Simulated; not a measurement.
**TaRu: a two-dimensional strain map**

Aim: for TaRu, strain the cell in the xy plane and along z independently.

Method: DFT r2SCAN, scalar-relativistic, plane waves, PAW.

## 1. The starting structure

It takes space group P4/mmm (No. 123, tetragonal). Conventional cell: a = 3.053 Å, b = 3.053 Å, c = 3.389 Å, α = 90.00°, β = 90.00°, γ = 90.00°. Around Ta (site symmetry 4/mmm) lie 8 Ru at 2.74 Å and 4 Ta at 3.05 Å. Ru (site symmetry 4/mmm) has 8 Ta at 2.74 Å and 4 Ru at 3.05 Å in its first shell of neighbours.

Structure file:

```xyz
2
Lattice="3.0530 0.0000 0.0000 0.0000 3.0530 0.0000 0.0000 0.0000 3.3890" Properties=species:S:1:pos:R:3 pbc="T T T"
Ta    1.5265    1.5265    1.6945
Ru    0.0000    0.0000    0.0000
```

No relaxation comes first: the listed cell is the starting point.

## 2. Zero of energy

The reference gives a free energy of -15835.7392 eV, pressure -1.25 GPa, largest force 0.000 eV/Å and gap on the mesh none (metal). It was computed beforehand with the settings of the runs below.

## 3. The scan: a two-dimensional strain map

The cell is strained by p along both x and y and by q along z, with fractional coordinates fixed.

## 4. At p = -0.080, q = -0.080

Contents of input.yaml:

```yaml
crystal:
  lattice:
    - [2.80876, 0.0, 0.0]
    - [0.0, 2.80876, 0.0]
    - [0.0, 0.0, 3.11788]
  atoms:
    - { symbol: Ta, position: [0.5, 0.5, 0.5] }
    - { symbol: Ru, position: [0.0, 0.0, 0.0] }
basis:
  ecutwfc: 500
kpoints:
  mp_grid: { grid: [16, 16, 14] }
hamiltonian:
  xc: r2scan
scf:
  occupations: { method: gaussian, width: 0.15 }
output:
  forces: true
  stress: true
  eigenvalues: true
```

Started as:

```sh
dft run input.yaml --threads 1 --pin off --max-ram 2560MiB --backend cpu --events-out ev --progress --plain --runs-dir out
```

Log, cut to the lines that bear on the results:

```text
Warning: RAYON_NUM_THREADS=1 ignored (pool sized by the plan → 1); use --threads N
[...]
Pseudopotentials: kind: paw
Pseudopotential: Ta, paw, valence charge 13, recommended cutoff 500 eV (meta_gga), Ta.paw
Pseudopotential: Ru, paw, valence charge 16, recommended cutoff 500 eV (meta_gga), Ru.paw
Functional definition: r2SCAN
[...]
Crystal: 2 atoms, lattice volume = 24.597 Å³
Basis set: ecut = 500 eV, 643 PW (Γ), exchange–correlation on 96×96×96 points (64 copies of the dense FFT grid, shifted against one another)
Bands: 19, of which v1, the nominal top of the filled ones, is band 15 counted from 1 (14 counted from 0)
Symmetry: 16 space group operations
Space group: P4/mmm (ITA 123), of the structure as read, at distance tolerance 2.9e-5 Å
k-points: 360 of 3584
[...]
SCF iter   1: F=—  HF=-15833.779222 eV  |F-HF|=—  |Δ(HF+E_count)|=         —  Δρ=1.32e-2  dr2=3.51e-2  dr2_τ=7.62e-2  ethr=1.77e-3  ⟨swp⟩=5.1  Hψ=33431  notcnv=0
[...]
SCF iter   9: F=-15833.835884 eV  HF=-15833.835884 eV  |F-HF|=1.23e-8  |Δ(HF+E_count)|=   1.45e-7  Δρ=7.50e-6  dr2=1.77e-8  dr2_τ=5.80e-10  ethr=3.45e-10  ⟨swp⟩=4.9  Hψ=29157  notcnv=0
[...]
SCF converged after 9 iterations
Free energy (F): -15833.835884 eV
[...]
E sigma→0 (E₀):  -15833.828074 eV
Entropy (-TS):   -0.015620 eV (-7.810 meV/atom)
Fermi energy:    28.389008 eV
[...]
--- Forces (eV/Å), atoms counted from 1 ---
  atom   1  Ta     0.00000000    -0.00000000    -0.00000000
  atom   2  Ru    -0.00000000     0.00000000     0.00000000
[...]
--- Stress (GPa, compression-positive) ---
      110.444776      -0.000000       0.000000
       -0.000000     110.444776      -0.000000
        0.000000      -0.000000     108.484640
  P = ⅓ Tr σ = 109.7914 GPa (1097.914 kbar)
--- Band table (eV; the first three rows and the last of 360) ---
  k-point 0: bands = ["-47.2413", "-41.4517", "-16.6338", "-16.4064", "-16.4064", "-7.3049", "-7.0345", "-7.0345", "18.1131", "19.7393", "20.0891", "24.8960", "24.8960", "26.1751", "28.8531", "30.8677", "34.5177", "34.6592", "34.6592"]
[...]
```

Run time: 40 s. Hardware: 1 thread of Intel Xeon at 2.50GHz (Skylake/Cascade Lake), shared host; peak memory 0.54 GiB.

## 5. p = -0.080, q = 0.000

input.yaml, as its differences from that of step 4:

```diff
@@ -4,3 +4,3 @@
     - [0.0, 2.80876, 0.0]
-    - [0.0, 0.0, 3.11788]
+    - [0.0, 0.0, 3.389]
   atoms:
```

Started as:

```sh
dft run input.yaml --threads 1 --pin off --max-ram 2560MiB --backend cpu --events-out ev --progress --plain --runs-dir out
```

Log, cut to the lines that bear on the results:

```text
[...]
SCF converged after 7 iterations
Free energy (F): -15834.871832 eV
[...]
E sigma→0 (E₀):  -15834.861157 eV
Entropy (-TS):   -0.021349 eV (-10.674 meV/atom)
Fermi energy:    25.470078 eV
[...]
--- Forces (eV/Å), atoms counted from 1 ---
  atom   1  Ta     0.00000000    -0.00000000    -0.00000000
  atom   2  Ru    -0.00000000     0.00000000     0.00000000
[...]
--- Stress (GPa, compression-positive) ---
       66.918203      -0.000000       0.000000
       -0.000000      66.918203      -0.000000
        0.000000      -0.000000      49.632797
  P = ⅓ Tr σ = 61.1564 GPa (611.564 kbar)
--- Band table (eV; the first three rows and the last of 360) ---
  k-point 0: bands = ["-49.5053", "-44.1366", "-18.9171", "-18.5904", "-18.5904", "-10.0147", "-9.6506", "-9.6506", "15.9386", "18.1196", "18.6701", "22.7523", "22.7523", "24.6210", "25.5234", "28.3019", "31.5294", "31.6416", "31.6416"]
[...]
```

Wall time 43 s (1 thread of Intel Xeon at 2.50GHz (Skylake/Cascade Lake), shared host); peak memory 0.55 GiB.

## 6. Point p = -0.080, q = 0.080

input.yaml, as its differences from that of step 5:

```diff
@@ -4,3 +4,3 @@
     - [0.0, 2.80876, 0.0]
-    - [0.0, 0.0, 3.389]
+    - [0.0, 0.0, 3.66012]
   atoms:
@@ -20 +20,5 @@
   eigenvalues: true
+  write_density: true
+  write_potential: true
+  elf: true
+  volumetric_format: npy
```

Started as:

```sh
dft run input.yaml --threads 1 --pin off --max-ram 2560MiB --backend cpu --events-out ev --progress --plain --runs-dir out
```

Log, cut to the lines that bear on the results:

```text
[...]
SCF converged after 8 iterations
Free energy (F): -15835.269458 eV
[...]
E sigma→0 (E₀):  -15835.257066 eV
Entropy (-TS):   -0.024785 eV (-12.393 meV/atom)
Fermi energy:    23.030860 eV
[...]
--- Forces (eV/Å), atoms counted from 1 ---
  atom   1  Ta     0.00000000     0.00000000     0.00000000
  atom   2  Ru    -0.00000000     0.00000000     0.00000000
[...]
--- Stress (GPa, compression-positive) ---
       33.795161       0.000000       0.000000
        0.000000      33.795161       0.000000
        0.000000       0.000000      14.030405
  P = ⅓ Tr σ = 27.2069 GPa (272.069 kbar)
--- Band table (eV; the first three rows and the last of 360) ---
  k-point 0: bands = ["-51.5246", "-46.4225", "-20.8858", "-20.5657", "-20.5657", "-12.3018", "-11.8762", "-11.8762", "14.1296", "16.7246", "17.3827", "21.0370", "21.0370", "22.7172", "23.1216", "25.6554", "28.3485", "29.0195", "29.0195"]
[...]
```

Run time: 61 s. Hardware: 1 thread of Intel Xeon at 2.50GHz (Skylake/Cascade Lake), shared host; peak memory 0.56 GiB.

Density in a lattice plane of the grid's cell (edges 2.81 and 3.66 Å, at 0.000 of the third edge), which holds Ru.

Values in e/Å³, 12 rows by 10 columns:
```
 8.77  7.46  3.93  1.22  0.43  0.35  0.43  1.22  3.93  7.46
 4.44  3.53  1.71  0.68  0.38  0.34  0.38  0.68  1.71  3.53
 1.12  0.93  0.62  0.42  0.34  0.33  0.34  0.42  0.62  0.93
 0.38  0.37  0.35  0.33  0.32  0.32  0.32  0.33  0.35  0.37
 0.26  0.26  0.27  0.29  0.31  0.32  0.31  0.29  0.27  0.26
 0.24  0.24  0.26  0.28  0.30  0.32  0.30  0.28  0.26  0.24
 0.26  0.26  0.27  0.29  0.31  0.32  0.31  0.29  0.27  0.26
 0.38  0.37  0.35  0.33  0.32  0.32  0.32  0.33  0.35  0.37
 1.12  0.93  0.62  0.42  0.34  0.33  0.34  0.42  0.62  0.93
 4.44  3.53  1.71  0.68  0.38  0.34  0.38  0.68  1.71  3.53
 8.77  7.46  3.93  1.22  0.43  0.35  0.43  1.22  3.93  7.46
10.07  9.01  5.14  1.57  0.46  0.36  0.46  1.57  5.14  9.01
```
Columns run along the first of these edges and rows up along the second, over one cell in 10 and 12 even steps from the bottom left corner. Atoms in the plane (fractional): Ru at (0.00, 0.00).

ELF in the same plane.

Ten even steps from '0' (0.14) to '9' (0.65):
```
358985112321158985
899974113431147999
999853124542135899
666532245654223566
333223456665432233
112234566666543221
223445555555554432
444454444444445444
555544332223344555
555543322222334555
555544332223344555
444454444444445444
223445555555554432
112234566666543221
333223456665432233
666532245654223566
999853124542135899
899974113431147999
358985112321158985
027985112321158972
```
Columns run along the first of these edges and rows up along the second, over one cell in 18 and 20 even steps from the bottom left corner. Atoms in the plane (fractional): Ru at (0.00, 0.00).

Both are smooth fields of the valence electrons: close to the nuclei they are not physical.

Outside the cores ELF peaks at 0.49 between the atoms, 1.6 Å from Ru.

## 7. At p = 0.000, q = -0.080

input.yaml, as its differences from that of step 6:

```diff
@@ -2,5 +2,5 @@
   lattice:
-    - [2.80876, 0.0, 0.0]
-    - [0.0, 2.80876, 0.0]
-    - [0.0, 0.0, 3.66012]
+    - [3.053, 0.0, 0.0]
+    - [0.0, 3.053, 0.0]
+    - [0.0, 0.0, 3.11788]
   atoms:
```

Started as:

```sh
dft run input.yaml --threads 1 --pin off --max-ram 2560MiB --backend cpu --events-out ev --progress --plain --runs-dir out
```

Log, cut to the lines that bear on the results:

```text
Warning: RAYON_NUM_THREADS=1 ignored (pool sized by the plan → 1); use --threads N
[...]
Pseudopotentials: kind: paw
Pseudopotential: Ta, paw, valence charge 13, recommended cutoff 500 eV (meta_gga), Ta.paw
Pseudopotential: Ru, paw, valence charge 16, recommended cutoff 500 eV (meta_gga), Ru.paw
Functional definition: r2SCAN
[...]
Crystal: 2 atoms, lattice volume = 29.061 Å³
Basis set: ecut = 500 eV, 739 PW (Γ), exchange–correlation on 96×96×96 points (64 copies of the dense FFT grid, shifted against one another)
Bands: 19, of which v1, the nominal top of the filled ones, is band 15 counted from 1 (14 counted from 0)
Symmetry: 16 space group operations
Space group: P4/mmm (ITA 123), of the structure as read, at distance tolerance 3.1e-5 Å
k-points: 360 of 3584
[...]
SCF iter   1: F=—  HF=-15835.480406 eV  |F-HF|=—  |Δ(HF+E_count)|=         —  Δρ=1.25e-2  dr2=2.56e-2  dr2_τ=4.14e-2  ethr=1.77e-3  ⟨swp⟩=5.1  Hψ=31309  notcnv=0
[...]
SCF iter   8: F=-15835.511857 eV  HF=-15835.511857 eV  |F-HF|=3.45e-8  |Δ(HF+E_count)|=   3.60e-8  Δρ=8.59e-6  dr2=4.08e-8  dr2_τ=3.84e-9  ethr=3.45e-10  ⟨swp⟩=9.1  Hψ=43489  notcnv=0
[...]
SCF converged after 8 iterations
Free energy (F): -15835.511857 eV
[...]
E sigma→0 (E₀):  -15835.498627 eV
Entropy (-TS):   -0.026458 eV (-13.229 meV/atom)
Fermi energy:    23.874786 eV
[...]
--- Forces (eV/Å), atoms counted from 1 ---
  atom   1  Ta     0.00000000     0.00000000     0.00000000
  atom   2  Ru    -0.00000000     0.00000000     0.00000000
[...]
--- Stress (GPa, compression-positive) ---
       22.522116       0.000000       0.000000
        0.000000      22.522116       0.000000
        0.000000       0.000000      28.058671
  P = ⅓ Tr σ = 24.3676 GPa (243.676 kbar)
--- Band table (eV; the first three rows and the last of 360) ---
  k-point 0: bands = ["-51.7928", "-46.5468", "-21.0073", "-21.0050", "-21.0050", "-12.2675", "-12.2308", "-12.2308", "14.0042", "16.7451", "16.7902", "20.8931", "20.8931", "21.1029", "24.8359", "25.1963", "28.5851", "28.5995", "28.5995"]
[...]
```

It took 47 s on 1 thread of Intel Xeon at 2.50GHz (Skylake/Cascade Lake), shared host; peak memory 0.55 GiB.

Density in a lattice plane of the grid's cell (edges 3.05 and 3.12 Å, at 0.000 of the third edge), which holds Ru.

Values in e/Å³, 12 rows by 12 columns:
```
 9.17  8.16  5.02  1.71  0.58  0.34  0.30  0.34  0.58  1.71  5.02  8.16
 5.80  4.93  2.85  1.02  0.48  0.33  0.29  0.33  0.48  1.02  2.85  4.93
 1.96  1.62  0.99  0.55  0.38  0.31  0.29  0.31  0.38  0.55  0.99  1.62
 0.60  0.55  0.46  0.37  0.32  0.29  0.28  0.29  0.32  0.37  0.46  0.55
 0.33  0.33  0.31  0.30  0.29  0.28  0.27  0.28  0.29  0.30  0.31  0.33
 0.28  0.28  0.28  0.28  0.28  0.27  0.27  0.27  0.28  0.28  0.28  0.28
 0.33  0.33  0.31  0.30  0.29  0.28  0.27  0.28  0.29  0.30  0.31  0.33
 0.60  0.55  0.46  0.37  0.32  0.29  0.28  0.29  0.32  0.37  0.46  0.55
 1.96  1.62  0.99  0.55  0.38  0.31  0.29  0.31  0.38  0.55  0.99  1.62
 5.80  4.93  2.85  1.02  0.48  0.33  0.29  0.33  0.48  1.02  2.85  4.93
 9.17  8.16  5.02  1.71  0.58  0.34  0.30  0.34  0.58  1.71  5.02  8.16
10.07  9.21  5.93  2.09  0.64  0.34  0.30  0.34  0.64  2.09  5.93  9.21
```
Columns run along the first of these edges and rows up along the second, over one cell in 12 and 12 even steps from the bottom left corner. Atoms in the plane (fractional): Ru at (0.00, 0.00).

ELF in the same plane.

Ten even steps from ' ' (0.14) to '@' (0.67):
```
::==**@@@@##++::..  ::==++==::  ..::++##@@@@**==
**##%%@@@@##==::....--==++==--....::==##@@@@%%##
%%@@@@@@%%**==::..::--++++++--::..::==**%%@@@@@@
%%%%%%##**==--::::--==++**++==--::::--==**##%%%%
++++====----::::--==++******++==--::::----====++
::::::::::::----==++++++**++++++==----::::::::::
........::--====++++++++++++++++++====--::......
..::::::--==++++++++++======++++++++++==--::::::
------==++++++++++++==========++++++++++++==----
======++++++++++++======--======++++++++++++====
------==++++++++++++==========++++++++++++==----
..::::::--==++++++++++======++++++++++==--::::::
........::--====++++++++++++++++++====--::......
::::::::::::----==++++++**++++++==----::::::::::
++++====----::::--==++******++==--::::----====++
%%%%%%##**==--::::--==++**++==--::::--==**##%%%%
%%@@@@@@%%**==::..::--++++++--::..::==**%%@@@@@@
**##%%@@@@##==::....--==++==--....::==##@@@@%%##
::==**@@@@##++::..  ::==++==::  ..::++##@@@@**==
  ::++%%%%##++::    ::--==--::    ::++##%%%%++::
```
Columns run along the first of these edges and rows up along the second, over one cell in 24 and 20 even steps from the bottom left corner. Atoms in the plane (fractional): Ru at (0.00, 0.00).

Both are smooth fields of the valence electrons: close to the nuclei they are not physical.

Outside the cores ELF peaks at 0.48 between the atoms, 1.7 Å from Ru.

## 8. At p = 0.000, q = 0.080

input.yaml, as its differences from that of step 7:

```diff
@@ -4,3 +4,3 @@
     - [0.0, 3.053, 0.0]
-    - [0.0, 0.0, 3.11788]
+    - [0.0, 0.0, 3.66012]
   atoms:
@@ -20,5 +20 @@
   eigenvalues: true
-  write_density: true
-  write_potential: true
-  elf: true
-  volumetric_format: npy
```

Started as:

```sh
dft run input.yaml --threads 1 --pin off --max-ram 2560MiB --backend cpu --events-out ev --progress --plain --runs-dir out
```

Log, cut to the lines that bear on the results:

```text
[...]
SCF converged after 8 iterations
Free energy (F): -15835.517394 eV
[...]
E sigma→0 (E₀):  -15835.505601 eV
Entropy (-TS):   -0.023586 eV (-11.793 meV/atom)
Fermi energy:    19.234544 eV
[...]
--- Forces (eV/Å), atoms counted from 1 ---
  atom   1  Ta     0.00000000    -0.00000000    -0.00000000
  atom   2  Ru    -0.00000000     0.00000000     0.00000000
[...]
--- Stress (GPa, compression-positive) ---
      -14.257586      -0.000000       0.000000
       -0.000000     -14.257586      -0.000000
        0.000000      -0.000000     -25.675634
  P = ⅓ Tr σ = -18.0636 GPa (-180.636 kbar)
--- Band table (eV; the first three rows and the last of 360) ---
  k-point 0: bands = ["-55.4988", "-51.0473", "-24.7306", "-24.6207", "-24.6207", "-16.7895", "-16.6154", "-16.6154", "10.7950", "13.9834", "14.3735", "17.2487", "17.2487", "18.4989", "19.4606", "21.3561", "23.6645", "23.6830", "23.6830"]
[...]
```

It took 45 s on 1 thread of Intel Xeon at 2.50GHz (Skylake/Cascade Lake), shared host; peak memory 0.6 GiB.

## 9. Point p = 0.080, q = -0.080

input.yaml, as its differences from that of step 8:

```diff
@@ -2,5 +2,5 @@
   lattice:
-    - [3.053, 0.0, 0.0]
-    - [0.0, 3.053, 0.0]
-    - [0.0, 0.0, 3.66012]
+    - [3.29724, 0.0, 0.0]
+    - [0.0, 3.29724, 0.0]
+    - [0.0, 0.0, 3.11788]
   atoms:
```

Started as:

```sh
dft run input.yaml --threads 1 --pin off --max-ram 2560MiB --backend cpu --events-out ev --progress --plain --runs-dir out
```

Log, cut to the lines that bear on the results:

```text
Warning: RAYON_NUM_THREADS=1 ignored (pool sized by the plan → 1); use --threads N
[...]
Pseudopotentials: kind: paw
Pseudopotential: Ta, paw, valence charge 13, recommended cutoff 500 eV (meta_gga), Ta.paw
Pseudopotential: Ru, paw, valence charge 16, recommended cutoff 500 eV (meta_gga), Ru.paw
Functional definition: r2SCAN
[...]
Crystal: 2 atoms, lattice volume = 33.897 Å³
Basis set: ecut = 500 eV, 875 PW (Γ), exchange–correlation on 100×100×96 points (64 copies of the dense FFT grid, shifted against one another)
Bands: 19, of which v1, the nominal top of the filled ones, is band 15 counted from 1 (14 counted from 0)
Symmetry: 16 space group operations
Space group: P4/mmm (ITA 123), of the structure as read, at distance tolerance 3.2e-5 Å
k-points: 360 of 3584
[...]
SCF iter   1: F=—  HF=-15835.528304 eV  |F-HF|=—  |Δ(HF+E_count)|=         —  Δρ=7.80e-3  dr2=1.14e-2  dr2_τ=2.63e-2  ethr=1.77e-3  ⟨swp⟩=4.9  Hψ=29024  notcnv=0
[...]
SCF iter   8: F=-15835.542745 eV  HF=-15835.542745 eV  |F-HF|=2.82e-8  |Δ(HF+E_count)|=   5.06e-9  Δρ=1.08e-5  dr2=4.87e-8  dr2_τ=3.84e-9  ethr=3.45e-10  ⟨swp⟩=3.1  Hψ=25372  notcnv=0
[...]
SCF converged after 8 iterations
Free energy (F): -15835.542745 eV
[...]
E sigma→0 (E₀):  -15835.526895 eV
Entropy (-TS):   -0.031701 eV (-15.850 meV/atom)
Fermi energy:    19.871948 eV
[...]
--- Forces (eV/Å), atoms counted from 1 ---
  atom   1  Ta     0.00000000     0.00000000     0.00000000
  atom   2  Ru    -0.00000000    -0.00000000     0.00000000
[...]
--- Stress (GPa, compression-positive) ---
      -17.147859       0.000000       0.000000
        0.000000     -17.147859       0.000000
        0.000000       0.000000     -17.457824
  P = ⅓ Tr σ = -17.2512 GPa (-172.512 kbar)
--- Band table (eV; the first three rows and the last of 360) ---
  k-point 0: bands = ["-55.3882", "-50.8276", "-24.5825", "-24.5825", "-24.5413", "-16.5103", "-16.5103", "-16.4295", "10.9258", "14.1767", "14.2796", "17.2440", "17.7578", "17.7578", "20.5377", "21.3323", "23.8026", "23.8026", "23.8056"]
[...]
```

It took 38 s on 1 thread of Intel Xeon at 2.50GHz (Skylake/Cascade Lake), shared host; peak memory 0.59 GiB.

## 10. At p = 0.080, q = 0.000

input.yaml, as its differences from that of step 9:

```diff
@@ -4,3 +4,3 @@
     - [0.0, 3.29724, 0.0]
-    - [0.0, 0.0, 3.11788]
+    - [0.0, 0.0, 3.389]
   atoms:
```

Started as:

```sh
dft run input.yaml --threads 1 --pin off --max-ram 2560MiB --backend cpu --events-out ev --progress --plain --runs-dir out
```

Log, cut to the lines that bear on the results:

```text
[...]
SCF converged after 7 iterations
Free energy (F): -15835.089044 eV
[...]
E sigma→0 (E₀):  -15835.069916 eV
Entropy (-TS):   -0.038257 eV (-19.128 meV/atom)
Fermi energy:    18.035137 eV
[...]
--- Forces (eV/Å), atoms counted from 1 ---
  atom   1  Ta     0.00000000    -0.00000000     0.00000000
  atom   2  Ru    -0.00000000    -0.00000000     0.00000000
[...]
--- Stress (GPa, compression-positive) ---
      -31.965272       0.000000       0.000000
        0.000000     -31.965272       0.000000
        0.000000       0.000000     -27.047521
  P = ⅓ Tr σ = -30.3260 GPa (-303.260 kbar)
--- Band table (eV; the first three rows and the last of 360) ---
  k-point 0: bands = ["-57.1625", "-52.9309", "-26.3414", "-26.3414", "-26.3149", "-18.5827", "-18.5609", "-18.5609", "9.4926", "12.9437", "12.9760", "15.8372", "15.8372", "16.0216", "18.8047", "19.1408", "21.4564", "21.4589", "21.4589"]
[...]
```

Run time: 41 s. Hardware: 1 thread of Intel Xeon at 2.50GHz (Skylake/Cascade Lake), shared host; peak memory 0.61 GiB.

(Part 1 of 2 ends here.)
